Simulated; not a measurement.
# F₂GeH₄OSi: one molecule under many settings, part 2 of 2

Gaussian basis; the settings change from run to run. Earlier steps stand in the parts before.

### 7 rPW86-PBE/aug-cc-pVTZ

Options: charge -1, multiplicity 2.

Input file in.yaml:

```yaml
crystal:
  periodic: [false, false, false]
  atoms:
    - {symbol: F, position_ang: [1.781724, -1.296709, -1.079123]}
    - {symbol: Ge, position_ang: [1.497939, -0.386371, 0.349209]}
    - {symbol: F, position_ang: [2.068375, 1.191904, -0.019415]}
    - {symbol: O, position_ang: [-0.209627, -0.300153, 0.610195]}
    - {symbol: Si, position_ang: [-1.527291, 0.301746, -0.184112]}
    - {symbol: H, position_ang: [2.241763, -0.978120, 1.531401]}
    - {symbol: H, position_ang: [-1.172480, 0.663432, -1.579573]}
    - {symbol: H, position_ang: [-2.577051, -0.745071, -0.182214]}
    - {symbol: H, position_ang: [-2.014752, 1.503042, 0.536532]}
basis:
  gaussian: {orbitals: aug-cc-pVTZ}
total_charge: -1
magnetization: {spin_polarized: true, initial_magnetization: 1}
hamiltonian: {xc: {name: rPW86-PBE}}
```

On the command line:

```bash
dft run in.yaml --threads 2 --pin off --events-out ev --progress --plain --max-ram 32768MiB --backend cuda --devices 0, --max-vram 18GiB
```

What it wrote, cut to the lines that bear on the results:

```text
Functional definition: rPW86-PBE
  name "rPW86-PBE"
  cite "Murray, Lee & Langreth, J. Chem. Theory Comput. 5, 2754 (2009) doi:10.1021/ct900365q"
  cite "Perdew, Burke & Ernzerhof, Phys. Rev. Lett. 77, 3865 (1996) doi:10.1103/PhysRevLett.77.3865"
  parent pbe
[...]
1656 factors; their error is unknown
[...]
mean field -71992.38465408 eV, -2645.6713378464 hartree, gradient 1.1e-5 eV, S^2 0.750457; 10 other end points of the search recorded, 0 dependent functions left out
reference -71992.38479550 eV, -2645.6713430436 hartree; 39, 38 occupied and 300, 301 virtual orbitals, 1656 factors
Total energy: -71992.38479550 eV, -2645.6713430436 hartree
```

Wall time 55 s (1 × H100 (card shared with other runs) with 2 threads, shared host); peak host memory 1.1 GiB.

⟨S²⟩ 0.750.

### 8 RPBE/aug-cc-pVTZ

Edit in.yaml of step 7 so:

```diff
@@ -14,4 +14,3 @@
   gaussian: {orbitals: aug-cc-pVTZ}
-total_charge: -1
-magnetization: {spin_polarized: true, initial_magnetization: 1}
-hamiltonian: {xc: {name: rPW86-PBE}}
+hamiltonian: {xc: {name: RPBE}}
+output: {forces: true}
```

Same command.

What it wrote, cut to the lines that bear on the results:

```text
Functional definition: RPBE
  name "RPBE"
  cite "Hammer, Hansen & Nørskov, Phys. Rev. B 59, 7413 (1999) doi:10.1103/PhysRevB.59.7413"
  cite "Perdew, Burke & Ernzerhof, Phys. Rev. Lett. 77, 3865 (1996) doi:10.1103/PhysRevLett.77.3865"
[...]
1656 factors; their error is unknown
[...]
mean field -71945.37074612 eV, -2643.9436085960 hartree, gradient 9.2e-6 eV, S^2 0.000000; 0 other end points of the search recorded, 0 dependent functions left out
[...]
reference -71945.37081108 eV, -2643.9436109833 hartree; 38, 38 occupied and 301, 301 virtual orbitals, 1656 factors
Total energy: -71945.37081108 eV, -2643.9436109833 hartree
Atom 0 at     1.781724    -1.296709    -1.079123 Å, force     0.201093    -0.581612    -0.836827 eV/Å
Atom 1 at     1.497939    -0.386371     0.349209 Å, force     0.230440    -0.296929     0.647263 eV/Å
Atom 2 at     2.068375     1.191904    -0.019415 Å, force     0.380867     0.947823    -0.184912 eV/Å
Atom 3 at    -0.209627    -0.300153     0.610195 Å, force    -0.104771    -0.337135     0.656223 eV/Å
Atom 4 at    -1.527291     0.301746    -0.184112 Å, force    -0.548104     0.255044    -0.342158 eV/Å
Atom 5 at     2.241763    -0.978120     1.531401 Å, force     0.119272    -0.102211     0.203603 eV/Å
Atom 6 at    -1.172480     0.663432    -1.579573 Å, force     0.027884     0.074122    -0.258487 eV/Å
Atom 7 at    -2.577051    -0.745071    -0.182214 Å, force    -0.201038    -0.179531    -0.005851 eV/Å
Atom 8 at    -2.014752     1.503042     0.536532 Å, force    -0.105645     0.220429     0.121145 eV/Å
Dipole moment:    -0.088447    -0.120541     0.327237 e Å
```

Run time: 14 s. Hardware: 1 × H100 (card shared with other runs) with 2 threads, shared host; peak host memory 0.84 GiB.

Largest force 1.039 eV/Å, dipole 1.73 D.

### 9 CCSD(T)/x2c-TZVPPall

Options: charge +1, multiplicity 2, atoms shaken by 0.08 Å, correlated electrons set to outside_noble_gas.

Input file in.yaml:

```yaml
crystal:
  periodic: [false, false, false]
  atoms:
    - {symbol: F, position_ang: [1.913763, -1.378609, -1.186106]}
    - {symbol: Ge, position_ang: [1.418598, -0.308810, 0.361076]}
    - {symbol: F, position_ang: [2.018343, 1.042955, -0.108996]}
    - {symbol: O, position_ang: [-0.192386, -0.338997, 0.576438]}
    - {symbol: Si, position_ang: [-1.416815, 0.387003, -0.218111]}
    - {symbol: H, position_ang: [2.190474, -0.917487, 1.517952]}
    - {symbol: H, position_ang: [-1.193281, 0.666596, -1.534308]}
    - {symbol: H, position_ang: [-2.541771, -0.710701, -0.177736]}
    - {symbol: H, position_ang: [-1.963067, 1.479154, 0.470520]}
basis:
  gaussian: {orbitals: x2c-TZVPPall}
total_charge: 1
magnetization: {spin_polarized: true, initial_magnetization: 1}
hamiltonian: {xc: {name: HF}}
correlation: {method: ccsd_t, electrons: outside_noble_gas}
```

The command is unchanged.

What it wrote, cut to the lines that bear on the results:

```text
Functional definition: HF
  name "HF"
  cite "Fock, Z. Phys. 61, 126 (1930) doi:10.1007/BF01340294"
  parent pbe
[...]
1477 factors; integrals over basis functions are off by at most 1.4e-3 eV
[...]
mean field -72456.91802637 eV, -2662.7426244060 hartree, gradient 2.7e-6 eV, S^2 0.761070; 5 other end points of the search recorded, 0 dependent functions left out
determinant -72456.91802637 eV, -2662.7426244060 hartree, with singles and doubles -72483.49157784 eV, -2663.7191844104 hartree
determinant -72456.86539386 eV, -2662.7406901971 hartree, with singles and doubles -72482.55770187 eV, -2663.6848651014 hartree
determinant -72456.84498191 eV, -2662.7399400717 hartree, with singles and doubles -72482.52433294 eV, -2663.6836388158 hartree
22 core orbitals not correlated: weight in the atoms' cores, before any rotation towards them, 0.736 or more for the frozen orbitals, at most 0.255 for the correlated occupied ones
reference -72456.91802637 eV, -2662.7426244060 hartree; 16, 15 occupied and 201, 202 virtual orbitals, 1477 factors
second order -25.88992760 eV of doubles, -0.00000000 eV of singles
cycle   1  -26.43892997 eV  change    -2.7e0 eV  update   3.2e-2
[...]
cycle  17  -26.51960626 eV  change   -2.2e-5 eV  update   3.3e-5
perturbative correction -0.89251985 eV, -0.0327994996 hartree
Total energy: -72484.33015248 eV, -2663.7500014601 hartree
Relativity: scalar
```

Wall time 62 s (1 × H100 (card shared with other runs) with 2 threads, shared host); peak host memory 1.3 GiB.

⟨S²⟩ 0.761, T1 0.028.

### 10 SPW92/aug-cc-pVDZ

Options: a grid of angular degree 47, finite nuclei, high accuracy, the search for lower states set to light.

Input file in.yaml:

```yaml
crystal:
  periodic: [false, false, false]
  atoms:
    - {symbol: F, position_ang: [1.781724, -1.296709, -1.079123]}
    - {symbol: Ge, position_ang: [1.497939, -0.386371, 0.349209]}
    - {symbol: F, position_ang: [2.068375, 1.191904, -0.019415]}
    - {symbol: O, position_ang: [-0.209627, -0.300153, 0.610195]}
    - {symbol: Si, position_ang: [-1.527291, 0.301746, -0.184112]}
    - {symbol: H, position_ang: [2.241763, -0.978120, 1.531401]}
    - {symbol: H, position_ang: [-1.172480, 0.663432, -1.579573]}
    - {symbol: H, position_ang: [-2.577051, -0.745071, -0.182214]}
    - {symbol: H, position_ang: [-2.014752, 1.503042, 0.536532]}
basis:
  gaussian: {orbitals: aug-cc-pVDZ, final_grid: {core_spheres: 20, valence_spheres: 16, degree: 47}, nuclear_model: gaussian}
hamiltonian: {xc: {name: SPW92}}
accuracy: high
scf: {lower_state_search: light}
```

On the command line:

```bash
dft run in.yaml --threads 2 --pin off --events-out ev --progress --plain --max-ram 32768MiB --backend cpu
```

What it wrote:

```text
Functional definition: SPW92
  name "SPW92"
  cite "Dirac, Proc. Camb. Phil. Soc. 26, 376 (1930) doi:10.1017/S0305004100016108"
  cite "Slater, Phys. Rev. 81, 385 (1951) doi:10.1103/PhysRev.81.385"
  cite "Perdew & Wang, Phys. Rev. B 45, 13244 (1992) doi:10.1103/PhysRevB.45.13244"
  exchange = slater_x
  correlation = pw_c
3447 factors; integrals over basis functions are off by at most 4.4e-9 eV
mean field evaluation 1: about -71767.5764 eV, gradient 7.5e1 eV
mean field evaluation 2: about -71712.7009 eV, gradient 1.8e2 eV
mean field evaluation 4: about -71776.5040 eV, gradient 2.1e1 eV
mean field evaluation 8: about -71777.1780 eV, gradient 5.6e-1 eV
mean field evaluation 16: about -71777.1788 eV, gradient 4.7e-5 eV
mean field -71777.17875853 eV, -2637.7626670568 hartree, gradient 2.8e-8 eV, S^2 0.000000; 0 other end points of the search recorded, 0 dependent functions left out
reference -71777.17877088 eV, -2637.7626675106 hartree; 38, 38 occupied and 130, 130 virtual orbitals, 3447 factors
Total energy: -71777.17877088 eV, -2637.7626675106 hartree
```

It took 14 s on 2 threads, shared host; peak memory 0.78 GiB.

### 11 All runs side by side

```
                 level  charge  multiplicity               geometry  functions  energy (eV)   time
     LC-wPBE/def2-SVPD       0             1  relaxed, point charge        163   -71916.816  8.6 s
        B97M-V/cc-pVTZ       0             1                 shaken        223   -71933.055   88 s
     wB97X-V/def2-SVPD       0             1                relaxed        163   -71921.674   26 s
       r2SCAN50/6-31G*       0             1                relaxed        107   -71929.573   13 s
B2GP-PLYP/ANO-RCC-VTZP       0             1                relaxed        223   -72544.251   97 s
 rPW86-PBE/aug-cc-pVTZ      -1             2                relaxed        339   -71992.385   55 s
      RPBE/aug-cc-pVTZ       0             1                relaxed        339   -71945.371   14 s
  CCSD(T)/x2c-TZVPPall       1             2                 shaken        239   -72484.330   62 s
     SPW92/aug-cc-pVDZ       0             1                relaxed        168   -71777.179   14 s
```

### 12 What came out

The summary covers parts 1 to 2.

| quantity | value |
| --- | --- |
| runs | 9 |
| quickest | LC-wPBE/def2-SVPD, 8.6 s |
| slowest | B2GP-PLYP/ANO-RCC-VTZP, 97 s |
| spread of total energies, same state and geometry | 767.1 eV |
| dipole, same state and geometry | 1.73 to 1.96 D |

What this shows: Run time spans a factor of 11, from LC-wPBE/def2-SVPD to B2GP-PLYP/ANO-RCC-VTZP. The jobs differ in tasks and options as well as level. Total energies at one charge and spin differ by 767 eV between levels, so only differences within one level mean anything. Some of these runs are scalar-relativistic and others not, which shifts the totals of all-electron atoms past neon by eV; core potentials, where a basis has them, take the core out of the total altogether. At the PBE0-D4/def2-TZVP geometry and in the same state, runs without warnings or point charges leave forces up to 1.04 eV/Å (RPBE/aug-cc-pVTZ). At that geometry and state the dipole changes by 13 % between the lowest and highest value.

Hardware used for the timed runs behind this: 2 threads (processor not recorded), plus one NVIDIA H100 GPU for 3 of the runs. Some GPUs were shared with other jobs. The program was a development build.
